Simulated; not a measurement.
# SnO2: stress in a strained cell

SnO2 is deformed so: zz strain of -3 %. What stress and forces result, by LAPW, PAW and all-electron datasets made for the crystal?

Method: DFT LDA, scalar-relativistic.

### Step 1. Starting point

The structure is tetragonal, space group P4_2/mnm (No. 136). Conventional cell: a = 4.737 Å, b = 4.737 Å, c = 3.186 Å, α = 90.00°, β = 90.00°, γ = 90.00°. Sn (site symmetry mmm) is surrounded by 6 O at 2.05 to 2.06 Å. Around O (site symmetry m2m) lie 3 Sn at 2.05 to 2.06 Å.

As a file:

```
CELL_PARAMETERS angstrom
4.73735 0.00000 0.00000
0.00000 4.73735 0.00000
0.00000 0.00000 3.18640
ATOMIC_POSITIONS crystal
Sn 0.00000 0.00000 0.00000
Sn 0.50000 0.50000 0.50000
O 0.30562 0.30562 0.00000
O 0.19438 0.80562 0.50000
O 0.69438 0.69438 0.00000
O 0.80562 0.19438 0.50000
```

Atoms are numbered in the order of the input: Sn1, Sn2, O3, O4, O5, O6.

### Step 2. The deformed structure

Space group P4_2/mnm before, P4_2/mnm after.

### Step 3. LAPW, all electrons

File input.yaml:

```yaml
crystal:
  lattice:
    - [4.73735, 0.0, 0.0]
    - [0.0, 4.73735, 0.0]
    - [0.0, 0.0, 3.090808]
  atoms:
    - { symbol: Sn, position: [0.0, 0.0, 0.0] }
    - { symbol: Sn, position: [0.5, 0.5, 0.5] }
    - { symbol: O, position: [0.30562, 0.30562, 0.0] }
    - { symbol: O, position: [0.19438, 0.80562, 0.5] }
    - { symbol: O, position: [0.69438, 0.69438, 0.0] }
    - { symbol: O, position: [0.80562, 0.19438, 0.5] }
kpoints:
  mp_grid: { grid: [4, 4, 6] }
  band_path:
    path:
      - [0.0, 0.0, 0.0]
      - [0.0, 0.5, 0.0]
      - [0.5, 0.5, 0.0]
      - [0.0, 0.0, 0.0]
      - [0.0, 0.0, 0.5]
      - [0.0, 0.5, 0.5]
      - [0.5, 0.5, 0.5]
      - [0.0, 0.0, 0.5]
      - [0.0, 0.5, 0.0]
    npoints: 5
scf:
  occupations: { method: fermi_dirac, width: 0.03 }
hamiltonian:
  xc: lda
  pseudopotentials: { kind: all_electron, lapw: { basis_error: 0.001 } }
output:
  forces: true
  stress: true
  eigenvalues: true
```

Run with:

```
> dft run input.yaml --threads 2 --pin off --max-ram 8192MiB --backend cpu --events-out ev --progress --plain --runs-dir out
```

Log, cut to the lines that bear on the results:

```text
LAPW: plane waves up to 10.561 Å⁻¹, error target 1.0e-3 eV per atom; small_component_spin mean_spin; O in spheres of 0.890 Å, 8 of its electrons in bands, Dirac shells []; Sn in spheres of 1.131 Å, 32 of its electrons in bands, Dirac shells []
[...]
Pseudopotentials: kind: all_electron
Pseudopotential: Sn, LAPW, valence charge 32, Koelling and Harmon's equation, gaussian nucleus
Pseudopotential: O, LAPW, valence charge 8, Koelling and Harmon's equation, gaussian nucleus
Functional definition: SPW92
[...]
Crystal: 6 atoms, lattice volume = 69.365 Å³
Basis set: ecut = 424.96305721600834 eV, 1395 PW (Γ), exchange–correlation at level 2
Bands: 58, of which v1, the nominal top of the filled ones, is band 48 counted from 1 (47 counted from 0)
Symmetry: 16 space group operations
Space group: P42/mnm (ITA 136), of the structure as read, at distance tolerance 4.1e-5 Å
k-points: 24 of 96
[...]
SCF iter   1: F=—  HF=-344041.301006 eV  |F-HF|=—  |Δ(HF+E_count)|=         —  Δρ=1.27e-1  dr2=1.21e1  ethr=1.26e-2  ⟨swp⟩=2.0  Hψ=8733  notcnv=0
[...]
the basis was enlarged: its passes take 4.4 MiB over the memory plan, 2 of 2 planned eigensolver slots
[...]
SCF iter   8: F=-344035.037268 eV  HF=-344035.037268 eV  |F-HF|=1.02e-8  |Δ(HF+E_count)|=   5.26e-8  Δρ=6.68e-6  dr2=4.55e-8  ethr=1.69e-9  ⟨swp⟩=2.1  Hψ=3989  notcnv=0
[...]
NSCF: frozen V_eff on 41 k-points
SCF converged after 8 iterations
Free energy (F): -344035.037268 eV
[...]
E sigma→0 (E₀):  -344035.037268 eV
Fermi energy:    12.778699 eV
[...]
--- Forces (eV/Å), atoms counted from 1 ---
  atom   1  Sn    -0.00000000    -0.00000000     0.00000000
  atom   2  Sn    -0.00000000     0.00000000     0.00000000
  atom   3  O     -0.13814045    -0.13814045     0.00000000
  atom   4  O      0.13814045    -0.13814045     0.00000000
  atom   5  O      0.13814045     0.13814045     0.00000000
  atom   6  O     -0.13814045     0.13814045     0.00000000
[...]
--- Stress (GPa, compression-positive) ---
        4.023218       0.000000       0.000000
        0.000000       4.023218       0.000000
        0.000000       0.000000      14.497977
  P = ⅓ Tr σ = 7.5148 GPa (75.148 kbar)
--- Band table (eV; the first three rows and the last of 24) ---
[...]
```

Run time: 17 s. Hardware: 2 threads of Intel Xeon 6975P-C (Granite Rapids), shared host; peak memory 0.61 GiB.

In short: pressure 7.51 GPa; gap 1.57 eV, direct at Γ; largest force 0.195 eV/Å.

### Step 4. PAW on the default files

File input.yaml:

```yaml
crystal:
  lattice:
    - [4.73735, 0.0, 0.0]
    - [0.0, 4.73735, 0.0]
    - [0.0, 0.0, 3.090808]
  atoms:
    - { symbol: Sn, position: [0.0, 0.0, 0.0] }
    - { symbol: Sn, position: [0.5, 0.5, 0.5] }
    - { symbol: O, position: [0.30562, 0.30562, 0.0] }
    - { symbol: O, position: [0.19438, 0.80562, 0.5] }
    - { symbol: O, position: [0.69438, 0.69438, 0.0] }
    - { symbol: O, position: [0.80562, 0.19438, 0.5] }
kpoints:
  mp_grid: { grid: [4, 4, 6] }
scf:
  occupations: { method: fermi_dirac, width: 0.03 }
hamiltonian:
  xc: lda
  pseudopotentials: { kind: paw }
output:
  forces: true
  stress: true
  eigenvalues: true
  efg: { contact_densities: true }
```

Run with:

```
> dft run input.yaml --threads 2 --pin off --max-ram 8192MiB --backend cpu --events-out ev --progress --plain --runs-dir out
```

Log:

```text
Sn: output.efg is read without spin–orbit coupling, which moves field gradients at and beside such atoms by some per cent and up to a factor of two; PAW files take it under magnetization.noncollinear and magnetization.spin_orbit
Engine: dft
Pseudopotentials: kind: paw
Pseudopotential: Sn, paw, valence charge 14, recommended cutoff 420 eV (normal)
Pseudopotential: O, paw, valence charge 6, recommended cutoff 420 eV (normal)
[... 1 set-up line as earlier in the session ...]
  exchange = slater_x
  correlation = pw_c
Crystal: 6 atoms, lattice volume = 69.365 Å³
Basis set: ecut = 420 eV, 1371 PW (Γ)
Bands: 32, of which v1, the nominal top of the filled ones, is band 26 counted from 1 (25 counted from 0)
[... 2 set-up lines as earlier in the session ...]
k-points: 24 of 96
Non-local potential: Sn, projectors of the file, l = 0: 2, l = 1: 2, l = 2: 2, l = 3: 2
Non-local potential: O, projectors of the file, l = 0: 2, l = 1: 2, l = 2: 1
PAW form: soft (Blöchl's): semilocal exchange-correlation on the pseudo side does not see the compensation charge
PAW frozen core: Sn, regenerated for the run's functional, and the local potential with it (the file was generated under x = pbe(κ = 0.804, μ = 0.2195149727645171), c = pbe(β = 0.06672455060314922))
PAW frozen core: O, regenerated for the run's functional, and the local potential with it (the file was generated under x = pbe(κ = 0.804, μ = 0.2195149727645171), c = pbe(β = 0.06672455060314922))
PAW one-centre angular grid: Sn, 590 points (default); XC on 64 Gauss nodes
PAW one-centre angular grid: O, 110 points (default); XC on 64 Gauss nodes
Initial density: superposition of atomic densities (neutral atoms: chi_scale 0, normalization atom), corrected by the library's trained network
Initial wavefunctions: pseudopotential atomic-orbital guess
Functional: x = slater, c = lda
SCF iter   1: F=—  HF=-13980.333200 eV  |F-HF|=—  |Δ(HF+E_count)|=         —  Δρ=1.87e-2  dr2=1.98e-1  ethr=1.77e-3  ⟨swp⟩=6.3  Hψ=3422  notcnv=0  defer=1
preconditioner: auto → Resta (q_TF=auto, 2.600 Å⁻¹)  ε∞=3.6  [insulator: Δε(μ)=1.400 eV  Ē_g=19.794 eV  σ=0.030 eV  W_gap=1.00  n_scr=18 (ndim 8)  ℏωp=32.2 eV  f_vac=0.028  D(μ)=0.00/eV (n_scr^D=0)  ε∞_Penn≈3.6]
SCF iter   2: F=—  HF=-13980.274870 eV  |F-HF|=—  |Δ(HF+E_count)|=   5.83e-2  Δρ=4.93e-3  dr2=6.89e-3  ethr=3.81e-4  ⟨swp⟩=2.3  Hψ=1363  notcnv=0  defer=40
SCF iter   3: F=—  HF=-13980.272514 eV  |F-HF|=—  |Δ(HF+E_count)|=   2.36e-3  Δρ=2.09e-3  dr2=1.58e-3  ethr=1.32e-5  ⟨swp⟩=2.0  Hψ=1434  notcnv=0  defer=16
automatic band count: iteration 3 solves 31 bands in place of 32: the levels show a gap, and the empty bands left out lie too high to hold charge; the band table lists the bands solved (type scf.n_extra_bands for more)
SCF iter   4: F=—  HF=-13980.271995 eV  |F-HF|=—  |Δ(HF+E_count)|=   5.19e-4  Δρ=3.74e-4  dr2=6.07e-5  ethr=3.04e-6  ⟨swp⟩=2.0  Hψ=1294  notcnv=0  defer=16
SCF iter   5: F=—  HF=-13980.271990 eV  |F-HF|=—  |Δ(HF+E_count)|=   4.62e-6  Δρ=6.88e-5  dr2=2.29e-6  ethr=1.17e-7  ⟨swp⟩=1.0  Hψ=729  notcnv=0  defer=16
SCF iter   6: F=-13980.271991 eV  HF=-13980.271991 eV  |F-HF|=2.44e-8  |Δ(HF+E_count)|=   7.88e-7  Δρ=7.72e-6  dr2=6.00e-8  ethr=1.92e-10  ⟨swp⟩=7.5  Hψ=3702  notcnv=0
SCF 1 converged in 6 iterations: F = -13980.271991 eV  dr2 = 6.00e-8
SCF converged after 6 iterations
Free energy (F): -13980.271991 eV
Harris-Foulkes:  -13980.271991 eV  (|F-HF|=2.44e-8)
Internal energy: -13980.271991 eV  (E = F + TS)
E sigma→0 (E₀):  -13980.271991 eV
Fermi energy:    10.406790 eV
--- Per-component energies (eV) ---
  E_band       = -109.150543
  E_kinetic    = 1086.183039
  E_local      = -2830.316307  (includes V_loc(G=0)·N_el)
  E_nonlocal   = 151.780071
  E_hartree    = 1472.863828
  E_xc         = -1043.311195
  E_vxc        = -566.110584  (∫ρ·V_xc dr)
  E_paw        = -8604.048276  (= ΣΔE_a)
  E_vpaw       = -896.437087  (= ΣTr[D̂ρ^β])
  E_aug_tail   = 0.010086  (compensation charges beyond the density's cutoff)
  E_ewald      = -4214.670719
  E_core_change = 1.237482  (= ΣΔE_core)
  E_smearing   = -0.000000  (= −TS)
  E_closure    = 0.000000  (closes the sum)
  Σ components = -13980.271991   (vs F -13980.271991, Δ=0.00e0)
--- Forces (eV/Å), atoms counted from 1 ---
  atom   1  Sn     0.00000000    -0.00000000     0.00000000
  atom   2  Sn     0.00000000     0.00000000     0.00000000
  atom   3  O     -0.13806571    -0.13806571     0.00000000
  atom   4  O      0.13806571    -0.13806571     0.00000000
  atom   5  O      0.13806571     0.13806571     0.00000000
  atom   6  O     -0.13806571     0.13806571     0.00000000
  max |Σ_I F_I| component: 0.00e0 eV/Å
--- Stress (GPa, compression-positive) ---
        3.918929       0.000000       0.000000
        0.000000       3.918929       0.000000
        0.000000       0.000000      14.352772
  P = ⅓ Tr σ = 7.3969 GPa (73.969 kbar)
--- PAW observables at the nuclei: V_zz in 10²¹ V/m², potentials from the cell's mean, atoms counted from 1 ---
  atom   1  Sn V_zz =    -5.846741   η = 0.0064   by run symmetry: allowed
            electrostatic potential = -8174.882195 V   contact ρ = 1231307.706895 e/Å³
  atom   2  Sn V_zz =    -5.846741   η = 0.0064   by run symmetry: allowed
            electrostatic potential = -8174.882195 V   contact ρ = 1231307.706895 e/Å³
  atom   3  O  V_zz =   -10.133592   η = 0.1542   by run symmetry: allowed
            electrostatic potential = -627.332602 V   contact ρ = 2124.479123 e/Å³
  atom   4  O  V_zz =   -10.133592   η = 0.1542   by run symmetry: allowed
            electrostatic potential = -627.332602 V   contact ρ = 2124.479123 e/Å³
  atom   5  O  V_zz =   -10.133592   η = 0.1542   by run symmetry: allowed
            electrostatic potential = -627.332602 V   contact ρ = 2124.479123 e/Å³
  atom   6  O  V_zz =   -10.133592   η = 0.1542   by run symmetry: allowed
            electrostatic potential = -627.332602 V   contact ρ = 2124.479123 e/Å³
--- Band table (eV; the first three rows and the last of 24) ---
  k-point 0: bands = ["-11.4861", "-10.7327", "-10.3062", "-10.2816", "-10.2816", "-10.1388", "-10.1160", "-10.0105", "-10.0020", "-10.0020", "-9.3520", "-7.3834", "-7.3834", "-5.4016", "1.2010", "5.2032", "5.2032", "5.6827", "6.2788", "7.5642", "7.6422", "8.4608", "8.4608", "8.7502", "8.7502", "9.6247", "11.1889", "16.1078", "16.1078", "16.1651", "19.7474"]
  k-point 1: bands = ["-11.3299", "-10.5960", "-10.5960", "-10.5216", "-10.2430", "-10.1641", "-10.1017", "-10.0468", "-10.0468", "-10.0106", "-9.2059", "-6.8754", "-6.8754", "-5.6110", "1.1724", "5.4071", "5.4910", "5.4910", "6.0324", "6.4744", "7.3697", "7.4332", "7.4332", "8.7988", "8.7988", "9.3808", "12.6509", "16.6787", "17.2489", "17.2489", "18.7752"]
  k-point 2: bands = ["-11.0693", "-11.0693", "-10.9645", "-10.3637", "-10.1203", "-10.1203", "-10.0930", "-10.0723", "-10.0683", "-10.0159", "-8.6033", "-6.3174", "-5.9844", "-5.9844", "1.3077", "3.8276", "5.2299", "5.6711", "5.6711", "6.4404", "6.4404", "6.5550", "7.0318", "8.5758", "8.5758", "8.7189", "14.6496", "16.8623", "18.3507", "19.2724", "19.2724"]
  k-point 23: bands = ["-11.2766", "-11.2766", "-10.6167", "-10.6167", "-10.1588", "-10.1588", "-10.0278", "-10.0278", "-9.9733", "-9.9733", "-7.2720", "-7.2720", "-5.6417", "-5.6417", "1.3368", "1.3368", "4.3193", "4.3193", "6.9543", "6.9543", "7.0544", "7.0544", "8.5825", "8.5825", "8.6918", "8.6918", "14.5346", "14.5346", "18.4076", "18.4076", "20.8339"]
```

Run time: 1.4 s. Hardware: 2 threads of Intel Xeon 6975P-C (Granite Rapids), shared host; peak memory 0.42 GiB.

This run gives: pressure 7.40 GPa; gap on the k mesh 1.56 eV; largest force 0.195 eV/Å; Vzz Sn1 -5.85 (η = 0.01), O3 -10.13 (η = 0.15) (10²¹ V/m²).

(Part 1 of 2 ends here.)
